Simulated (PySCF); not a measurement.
# SiH4O4: a look at the electrons

For SiH4O4, the scripts below analyse its density (charges, bond critical points, surface potential), see where an electron leaves and enters and measure its response to a uniform field.

Program: PySCF 2.14.0. Level of theory: levels as typed in each script, gas phase, geometry from GFN2-xTB. These are calculated values, not measurements.

## Step 1: Where the work starts

SMILES `O[Si](O)(O)O`, 9 atoms, charge 0, spin multiplicity 1.

Bond lengths: O1–Si2 1.625 Å, O1–H6 0.952 Å, Si2–O3 1.625 Å, Si2–O4 1.625 Å, Si2–O5 1.625 Å, O3–H7 0.952 Å, O4–H8 0.952 Å, O5–H9 0.952 Å. Angles: Si2–O1–H6 118.4°, O1–Si2–O3 106.7°, O1–Si2–O4 106.7°, O1–Si2–O5 115.3°, O3–Si2–O4 115.2°, O3–Si2–O5 106.7°, O4–Si2–O5 106.6°, Si2–O3–H7 118.4°, Si2–O4–H8 118.4°, Si2–O5–H9 118.4°.

As a file:

```
O     1.20865    0.64969   -0.87007
Si    0.00018   -0.00006   -0.00033
O     0.64985   -1.20831    0.86987
O    -0.64998    1.20836    0.86987
O    -1.20879   -0.64964   -0.87007
H     1.82417    0.06347   -1.29966
H     0.06329   -1.82059    1.30359
H    -0.06343    1.82063    1.30359
H    -1.82430   -0.06343   -1.29966
```

## Step 2: Density, bond paths and surface potential (PBE/def2-tzvp)

input.py

```python
import numpy as np
from pyscf import gto, scf, dft
from pyscf.scf import atom_ks, atom_hf
from scipy.linalg import block_diag

def solve(mol, dm0=None, hcore=None):
    mf = (dft.UKS if mol.spin else dft.RKS)(mol, xc='pbe')
    mf.grids.level = 3
    mf = mf.density_fit(auxbasis='def2-universal-jkfit')
    mf.conv_tol, mf.max_cycle = 1e-8, 80
    if hcore is not None:
        mf.get_hcore = lambda *args: hcore
    mf.kernel(dm0)
    if not mf.converged:
        mf = mf.newton().run(mf.mo_coeff, mf.mo_occ, max_cycle=30)
    assert mf.converged, 'SCF not converged'
    return mf

mol = gto.M(atom='''
O      1.20865     0.64969    -0.87007
Si     0.00018    -0.00006    -0.00033
O      0.64985    -1.20831     0.86987
O     -0.64998     1.20836     0.86987
O     -1.20879    -0.64964    -0.87007
H      1.82417     0.06347    -1.29966
H      0.06329    -1.82059     1.30359
H     -0.06343     1.82063     1.30359
H     -1.82430    -0.06343    -1.29966
''', basis='def2-tzvp', charge=0, spin=0, verbose=4)
mf = solve(mol)
mf.analyze()
# spherically averaged free atoms, for the promolecule
atm = atom_ks.get_atm_nrks(mol, xc='pbe')
pro = block_diag(*[(atm[a[0]][2] * atm[a[0]][3]) @ atm[a[0]][2].T for a in mol._atom])
np.savez('result.npz', e=mf.e_tot, c=mf.mo_coeff, occ=mf.mo_occ, eps=mf.mo_energy, pro=pro, dip=mf.dip_moment(verbose=0), s2=mf.spin_square()[0])
```

Command:

```sh
$ OMP_NUM_THREADS=1 python input.py
```

Output:

```text
[ENV] PYSCF_TMPDIR <dir>
[ENV] PYSCF_MAX_MEMORY 2200
[INPUT] verbose = 4
[INPUT] num. atoms = 9
[INPUT] num. electrons = 50
[INPUT] charge = 0
[INPUT] spin (= nelec alpha-beta = 2S) = 0
[INPUT] symmetry False subgroup None
[INPUT] Mole.unit = angstrom
[INPUT] Symbol           X                Y                Z      unit          X                Y                Z       unit  Magmom
[INPUT]  1 O      1.208650000000   0.649690000000  -0.870070000000 AA    2.284017480456   1.227736165869  -1.644194009200 Bohr   0.0
[INPUT]  2 Si     0.000180000000  -0.000060000000  -0.000330000000 AA    0.000340150702  -0.000113383567  -0.000623609621 Bohr   0.0
[INPUT]  3 O      0.649850000000  -1.208310000000   0.869870000000 AA    1.228038522049  -2.283374973573   1.643816063975 Bohr   0.0
[INPUT]  4 O     -0.649980000000   1.208360000000   0.869870000000 AA   -1.228284186445   2.283469459879   1.643816063975 Bohr   0.0
[INPUT]  5 O     -1.208790000000  -0.649640000000  -0.870070000000 AA   -2.284282042113  -1.227641679562  -1.644194009200 Bohr   0.0
[INPUT]  6 H      1.824170000000   0.063470000000  -1.299660000000 AA    3.447181704648   0.119940917126  -2.456001455052 Bohr   0.0
[INPUT]  7 H      0.063290000000  -1.820590000000   1.303590000000 AA    0.119600766424  -3.440416485122   2.463428078722 Bohr   0.0
[INPUT]  8 H     -0.063430000000   1.820630000000   1.303590000000 AA   -0.119865328081   3.440492074167   2.463428078722 Bohr   0.0
[INPUT]  9 H     -1.824300000000  -0.063430000000  -1.299660000000 AA   -3.447427369044  -0.119865328081  -2.456001455052 Bohr   0.0

nuclear repulsion = 270.798506675165
number of shells = 73
number of NR pGTOs = 279
number of NR cGTOs = 185
basis = def2-tzvp
ecp = {}

******** <class 'pyscf.df.df_jk.DFRKS'> ********
method = DFRKS
initial guess = minao
damping factor = 0
level_shift factor = 0
DIIS = <class 'pyscf.scf.diis.CDIIS'>
diis_start_cycle = 1
diis_space = 8
diis_damp = 0
SCF conv_tol = 1e-08
SCF conv_tol_grad = None
SCF max_cycles = 80
direct_scf = False
XC library pyscf.dft.libxc version 7.0.0
    S. Lehtola, C. Steigemann, M. J.T. Oliveira, and M. A.L. Marques.,  SoftwareX 7, 1–5 (2018)
XC functionals = pbe
    J. P. Perdew, K. Burke, and M. Ernzerhof.,  Phys. Rev. Lett. 77, 3865 (1996)
    J. P. Perdew, K. Burke, and M. Ernzerhof.,  Phys. Rev. Lett. 78, 1396 (1997)
    J. P. Perdew, K. Burke, and M. Ernzerhof.,  Phys. Rev. Lett. 77, 3865 (1996)
    J. P. Perdew, K. Burke, and M. Ernzerhof.,  Phys. Rev. Lett. 78, 1396 (1997)
radial grids:
    Treutler-Ahlrichs [JCP 102, 346 (1995); DOI:10.1063/1.469408] (M4) radial grids

becke partition: Becke, JCP 88, 2547 (1988); DOI:10.1063/1.454033
pruning grids: <function nwchem_prune at 0x744a04673600>
grids dens level: 3
symmetrized grids: False
atomic radii adjust function: <function treutler_atomic_radii_adjust at 0x744a04673ba0>
small_rho_cutoff = 0
Set gradient conv threshold to 0.0001
Initial guess from minao.
tot grids = 114744
init E= -593.265426066141
  HOMO = -0.423408435829119  LUMO = -0.059264743877641  gap/eV = 9.90885
cycle= 1 E= -592.277446245588  delta_E= 0.988  |g|= 1.57  |ddm|= 2.48
  HOMO = -0.075346390688147  LUMO = 0.0350977192772604  gap/eV = 3.00534
cycle= 2 E= -591.171989691939  delta_E= 1.11  |g|= 2.88  |ddm|= 2.84
  HOMO = -0.282509929074256  LUMO = -0.0184641022473002  gap/eV = 7.18505
cycle= 3 E= -592.690458545199  delta_E= -1.52  |g|= 0.0967  |ddm|= 2.19
  HOMO = -0.268699239791407  LUMO = -0.0130342796235752  gap/eV = 6.95700
cycle= 4 E= -592.69224890553  delta_E= -0.00179  |g|= 0.0234  |ddm|= 0.0734
  HOMO = -0.267802628717106  LUMO = -0.0128482352453929  gap/eV = 6.93766
cycle= 5 E= -592.692336315319  delta_E= -8.74e-05  |g|= 0.00675  |ddm|= 0.0215
  HOMO = -0.268542801614844  LUMO = -0.0132480977876384  gap/eV = 6.94692
cycle= 6 E= -592.692346022234  delta_E= -9.71e-06  |g|= 0.00166  |ddm|= 0.00763
  HOMO = -0.268612196848964  LUMO = -0.0132665723990613  gap/eV = 6.94831
cycle= 7 E= -592.692346359082  delta_E= -3.37e-07  |g|= 0.00078  |ddm|= 0.0011
  HOMO = -0.268601366785568  LUMO = -0.0132632267334571  gap/eV = 6.94810
cycle= 8 E= -592.692346461695  delta_E= -1.03e-07  |g|= 0.000117  |ddm|= 0.000459
  HOMO = -0.268597411515635  LUMO = -0.0132600956488744  gap/eV = 6.94808
cycle= 9 E= -592.692346464101  delta_E= -2.41e-09  |g|= 1.14e-05  |ddm|= 7.99e-05
  HOMO = -0.268598090559068  LUMO = -0.0132603898248504  gap/eV = 6.94809
Extra cycle  E= -592.692346464045  delta_E= 5.6e-11  |g|= 2.16e-05  |ddm|= 1.93e-05
converged SCF energy = -592.692346464045
**** SCF Summaries ****
Total Energy =                        -592.692346464044931
Nuclear Repulsion Energy =             270.798506675164958
One-electron Energy =                -1358.603315336771857
Two-electron Energy =                  495.112462197561968
Two-electron Coulomb Energy =          551.697749915271288
DFT Exchange-Correlation Energy =      -56.585287717709349
HOMO-LUMO gap [eV] =                     6.948092740138029
**** MO energy ****
MO #1   energy= -65.4376075281296  occ= 2
MO #2   energy= -18.7480739449008  occ= 2
MO #3   energy= -18.7480642806173  occ= 2
MO #4   energy= -18.7479989606812  occ= 2
MO #5   energy= -18.7479935140964  occ= 2
MO #6   energy= -5.07735564289254  occ= 2
MO #7   energy= -3.48790152423645  occ= 2
MO #8   energy= -3.48789029195731  occ= 2
MO #9   energy= -3.48772086740323  occ= 2
MO #10  energy= -0.949245490785475 occ= 2
MO #11  energy= -0.912973175551448 occ= 2
MO #12  energy= -0.912948037914487 occ= 2
MO #13  energy= -0.909209203246328 occ= 2
MO #14  energy= -0.535820189884213 occ= 2
MO #15  energy= -0.477786266248709 occ= 2
MO #16  energy= -0.47770839587091  occ= 2
MO #17  energy= -0.464955855868489 occ= 2
MO #18  energy= -0.347312119715127 occ= 2
MO #19  energy= -0.326118133362923 occ= 2
MO #20  energy= -0.319600192204683 occ= 2
MO #21  energy= -0.319511628155572 occ= 2
MO #22  energy= -0.29939242282821  occ= 2
MO #23  energy= -0.296192639747054 occ= 2
MO #24  energy= -0.268794342714231 occ= 2
MO #25  energy= -0.268598090559068 occ= 2
MO #26  energy= -0.0132603898248504 occ= 0
MO #27  energy= 0.0331711437425672 occ= 0
MO #28  energy= 0.0331772809742931 occ= 0
MO #29  energy= 0.0348759940695455 occ= 0
MO #30  energy= 0.117394346307231  occ= 0
MO #31  energy= 0.117602782716099  occ= 0
MO #32  energy= 0.129148463412298  occ= 0
MO #33  energy= 0.161227260447819  occ= 0
MO #34  energy= 0.194464021646803  occ= 0
MO #35  energy= 0.19952470644193   occ= 0
MO #36  energy= 0.199684156845848  occ= 0
MO #37  energy= 0.250684279985827  occ= 0
MO #38  energy= 0.286711293075342  occ= 0
MO #39  energy= 0.3272316677907    occ= 0
MO #40  energy= 0.339745386229199  occ= 0
MO #41  energy= 0.367838589299044  occ= 0
MO #42  energy= 0.368376660264177  occ= 0
MO #43  energy= 0.380390886339318  occ= 0
MO #44  energy= 0.411885665492138  occ= 0
MO #45  energy= 0.437711908808263  occ= 0
MO #46  energy= 0.461924650617533  occ= 0
MO #47  energy= 0.462124484637107  occ= 0
MO #48  energy= 0.490752077098754  occ= 0
MO #49  energy= 0.490834786683999  occ= 0
MO #50  energy= 0.494766322433267  occ= 0
MO #51  energy= 0.504867762421863  occ= 0
MO #52  energy= 0.513535666533757  occ= 0
MO #53  energy= 0.51378574285139   occ= 0
MO #54  energy= 0.574000341968485  occ= 0
MO #55  energy= 0.667102669639031  occ= 0
MO #56  energy= 0.680913925968355  occ= 0
MO #57  energy= 0.696268037699678  occ= 0
MO #58  energy= 0.696658500601283  occ= 0
MO #59  energy= 0.721785755902836  occ= 0
MO #60  energy= 0.722563285277751  occ= 0
...
pop of  4 O 4f-1          0.00001
pop of  4 O 4f+0          0.00019
pop of  4 O 4f+1          0.00025
pop of  4 O 4f+2          0.00018
pop of  4 O 4f+3          0.00005
pop of  5 H 1s            0.62358
pop of  5 H 2s            0.00707
pop of  5 H 3s            0.00660
pop of  5 H 2px           0.00106
pop of  5 H 2py           0.00131
pop of  5 H 2pz           0.00126
pop of  6 H 1s            0.62361
pop of  6 H 2s            0.00707
pop of  6 H 3s            0.00660
pop of  6 H 2px           0.00131
pop of  6 H 2py           0.00106
pop of  6 H 2pz           0.00126
pop of  7 H 1s            0.62367
pop of  7 H 2s            0.00706
pop of  7 H 3s            0.00660
pop of  7 H 2px           0.00131
pop of  7 H 2py           0.00106
pop of  7 H 2pz           0.00126
pop of  8 H 1s            0.62360
pop of  8 H 2s            0.00707
pop of  8 H 3s            0.00660
pop of  8 H 2px           0.00106
pop of  8 H 2py           0.00131
pop of  8 H 2pz           0.00126
 ** Mulliken atomic charges  **
charge of    0O =     -0.74939
charge of    1Si =      1.56145
charge of    2O =     -0.74947
charge of    3O =     -0.74949
charge of    4O =     -0.74946
charge of    5H =      0.35912
charge of    6H =      0.35910
charge of    7H =      0.35903
charge of    8H =      0.35910
Dipole moment(X, Y, Z, Debye):  0.00247, -0.00103,  0.01097
Spherically averaged atomic KS for {'O', 'H', 'Si'}

******** <class 'pyscf.scf.atom_ks.AtomSphAverageRKS'> ********
method = AtomSphAverageRKS
initial guess = vsap
damping factor = 0
level_shift factor = 0
diis_start_cycle = 1
diis_space = 12
SCF conv_tol = 1e-09
SCF conv_tol_grad = None
SCF max_cycles = 50
direct_scf = True
direct_scf_tol = 1e-13
XC library pyscf.dft.libxc version 7.0.0
    S. Lehtola, C. Steigemann, M. J.T. Oliveira, and M. A.L. Marques.,  SoftwareX 7, 1–5 (2018)
XC functionals = pbe
    J. P. Perdew, K. Burke, and M. Ernzerhof.,  Phys. Rev. Lett. 77, 3865 (1996)
    J. P. Perdew, K. Burke, and M. Ernzerhof.,  Phys. Rev. Lett. 78, 1396 (1997)
    J. P. Perdew, K. Burke, and M. Ernzerhof.,  Phys. Rev. Lett. 77, 3865 (1996)
    J. P. Perdew, K. Burke, and M. Ernzerhof.,  Phys. Rev. Lett. 78, 1396 (1997)
radial grids:
    Treutler-Ahlrichs [JCP 102, 346 (1995); DOI:10.1063/1.469408] (M4) radial grids

becke partition: Becke, JCP 88, 2547 (1988); DOI:10.1063/1.454033
pruning grids: <function nwchem_prune at 0x744a04673600>
grids dens level: 3
symmetrized grids: False
atomic radii adjust function: <function treutler_atomic_radii_adjust at 0x744a04673ba0>
User specified grid scheme (100, 434)
small_rho_cutoff = 0
Set gradient conv threshold to 3.16228e-05
tot grids = 24752
init E= 195.861883482227
cycle= 1 E= 195.860035624656  delta_E= -0.00185  |g|=    0  |ddm|= 0.11
cycle= 2 E= 195.860521695706  delta_E= 0.000486  |g|=    0  |ddm|= 0.096
cycle= 3 E= 195.858480686501  delta_E= -0.00204  |g|=    0  |ddm|= 0.0483
cycle= 4 E= 195.858482777089  delta_E= 2.09e-06  |g|=    0  |ddm|= 0.00651
cycle= 5 E= 195.85847331832  delta_E= -9.46e-06  |g|=    0  |ddm|= 0.00328
cycle= 6 E= 195.858473327543  delta_E= 9.22e-09  |g|=    0  |ddm|= 0.000431
cycle= 7 E= 195.858473286267  delta_E= -4.13e-08  |g|=    0  |ddm|= 0.000246
cycle= 8 E= 195.858473286355  delta_E= 8.75e-11  |g|=    0  |ddm|= 3.44e-05
Extra cycle  E= 195.858473286434  delta_E= 7.9e-11  |g|=    0  |ddm|= 4.01e-05
Atomic HF for atom  O  converged. SCF energy = 195.858473286434

******** <class 'pyscf.scf.atom_ks.AtomSphAverageRKS'> ********
method = AtomSphAverageRKS
initial guess = vsap
damping factor = 0
level_shift factor = 0
diis_start_cycle = 1
diis_space = 12
SCF conv_tol = 1e-09
SCF conv_tol_grad = None
SCF max_cycles = 50
direct_scf = True
direct_scf_tol = 1e-13
XC library pyscf.dft.libxc version 7.0.0
    S. Lehtola, C. Steigemann, M. J.T. Oliveira, and M. A.L. Marques.,  SoftwareX 7, 1–5 (2018)
XC functionals = pbe
    J. P. Perdew, K. Burke, and M. Ernzerhof.,  Phys. Rev. Lett. 77, 3865 (1996)
    J. P. Perdew, K. Burke, and M. Ernzerhof.,  Phys. Rev. Lett. 78, 1396 (1997)
    J. P. Perdew, K. Burke, and M. Ernzerhof.,  Phys. Rev. Lett. 77, 3865 (1996)
    J. P. Perdew, K. Burke, and M. Ernzerhof.,  Phys. Rev. Lett. 78, 1396 (1997)
radial grids:
    Treutler-Ahlrichs [JCP 102, 346 (1995); DOI:10.1063/1.469408] (M4) radial grids

becke partition: Becke, JCP 88, 2547 (1988); DOI:10.1063/1.454033
pruning grids: <function nwchem_prune at 0x744a04673600>
grids dens level: 3
symmetrized grids: False
atomic radii adjust function: <function treutler_atomic_radii_adjust at 0x744a04673ba0>
User specified grid scheme (100, 434)
small_rho_cutoff = 0
Set gradient conv threshold to 3.16228e-05
tot grids = 24008
init E= -18.3864371215146
cycle= 1 E= -18.3917170842004  delta_E= -0.00528  |g|=    0  |ddm|= 0.247
cycle= 2 E= -18.392400044799  delta_E= -0.000683  |g|=    0  |ddm|= 0.164
cycle= 3 E= -18.3928834298897  delta_E= -0.000483  |g|=    0  |ddm|= 0.0803
cycle= 4 E= -18.3929038374898  delta_E= -2.04e-05  |g|=    0  |ddm|= 0.0276
cycle= 5 E= -18.3929182492739  delta_E= -1.44e-05  |g|=    0  |ddm|= 0.0138
cycle= 6 E= -18.3929188518298  delta_E= -6.03e-07  |g|=    0  |ddm|= 0.00473
cycle= 7 E= -18.3929192767677  delta_E= -4.25e-07  |g|=    0  |ddm|= 0.00236
cycle= 8 E= -18.3929192945566  delta_E= -1.78e-08  |g|=    0  |ddm|= 0.000811
cycle= 9 E= -18.3929193070986  delta_E= -1.25e-08  |g|=    0  |ddm|= 0.000406
cycle= 10 E= -18.3929193076239  delta_E= -5.25e-10  |g|=    0  |ddm|= 0.000139
Extra cycle  E= -18.3929193078501  delta_E= -2.26e-10  |g|=    0  |ddm|= 9.15e-05
Atomic HF for atom  Si  converged. SCF energy = -18.3929193078501

******** <class 'pyscf.scf.atom_ks.AtomSphAverageRKS'> ********
method = AtomSphAverageRKS
initial guess = vsap
damping factor = 0
level_shift factor = 0
diis_start_cycle = 1
diis_space = 12
SCF conv_tol = 1e-09
SCF conv_tol_grad = None
SCF max_cycles = 50
direct_scf = True
direct_scf_tol = 1e-13
XC library pyscf.dft.libxc version 7.0.0
    S. Lehtola, C. Steigemann, M. J.T. Oliveira, and M. A.L. Marques.,  SoftwareX 7, 1–5 (2018)
XC functionals = pbe
    J. P. Perdew, K. Burke, and M. Ernzerhof.,  Phys. Rev. Lett. 77, 3865 (1996)
    J. P. Perdew, K. Burke, and M. Ernzerhof.,  Phys. Rev. Lett. 78, 1396 (1997)
    J. P. Perdew, K. Burke, and M. Ernzerhof.,  Phys. Rev. Lett. 77, 3865 (1996)
    J. P. Perdew, K. Burke, and M. Ernzerhof.,  Phys. Rev. Lett. 78, 1396 (1997)
radial grids:
    Treutler-Ahlrichs [JCP 102, 346 (1995); DOI:10.1063/1.469408] (M4) radial grids

becke partition: Becke, JCP 88, 2547 (1988); DOI:10.1063/1.454033
pruning grids: <function nwchem_prune at 0x744a04673600>
grids dens level: 3
symmetrized grids: False
atomic radii adjust function: <function treutler_atomic_radii_adjust at 0x744a04673ba0>
User specified grid scheme (100, 434)
small_rho_cutoff = 0
Set gradient conv threshold to 3.16228e-05
tot grids = 26240
init E= 270.35454027529
cycle= 1 E= 270.340539119225  delta_E= -0.014  |g|=    0  |ddm|= 0.335
cycle= 2 E= 270.340162737744  delta_E= -0.000376  |g|=    0  |ddm|= 0.0516
cycle= 3 E= 270.340148789312  delta_E= -1.39e-05  |g|=    0  |ddm|= 0.0102
cycle= 4 E= 270.340148291569  delta_E= -4.98e-07  |g|=    0  |ddm|= 0.00191
cycle= 5 E= 270.340148273671  delta_E= -1.79e-08  |g|=    0  |ddm|= 0.000363
cycle= 6 E= 270.340148273028  delta_E= -6.43e-10  |g|=    0  |ddm|= 6.87e-05
Extra cycle  E= 270.340148273005  delta_E= -2.31e-11  |g|=    0  |ddm|= 1.3e-05
Atomic HF for atom  H  converged. SCF energy = 270.340148273005
```

It took 12 s on 1 thread of Intel Xeon 6975P-C (Granite Rapids), shared host; peak memory 0.62 GiB.

The free atoms at the end serve only for the promolecule density; their printed energies are not used.

## Step 3: Post-processing

Deformation density: the molecule less spherical free atoms.

Si2–O3 and Si2–O5: +0.14 e/Å³ at the bond critical point (bond length 1.62 Å, Mayer order 1.3). In all, 2.1 electrons are displaced relative to the promolecule. A small or negative value marks a very polar bond or one between electron-rich atoms, whose free-atom densities already overlap strongly.

The highest Hirshfeld charge is on Si2 (+0.49 e), the lowest on O1, O3, O4 and O5 (−0.29 e).

Topology of the density (QTAIM).

9 nuclei, 8 bond, 0 ring and 0 cage critical points: 9 − 8 + 0 − 0 = 1, as the Poincaré–Hopf relation requires.

```csv
bond,length (Å),ρ (a.u.),∇²ρ (a.u.),ε,H (a.u.)
O4–H8 (×4),0.952,0.364,−2.48,0.00,−0.695
O1–Si2 (×4),1.625,0.147,+0.87,0.09,−0.057
```

Shared-shell (covalent): ρ = 0.364, ∇²ρ = −2.48, H = −0.695 a.u.

On the 0.001 a.u. surface of the density.

Highest: 1.95 V, 1.2 Å from H9, and at symmetry-equivalent points. Lowest: −1.05 V, 1.8 Å from O4, and at symmetry-equivalent points.

About 98 Å³; the dipole moment is 0.0 D.

(Part 1 of 3 ends here.)
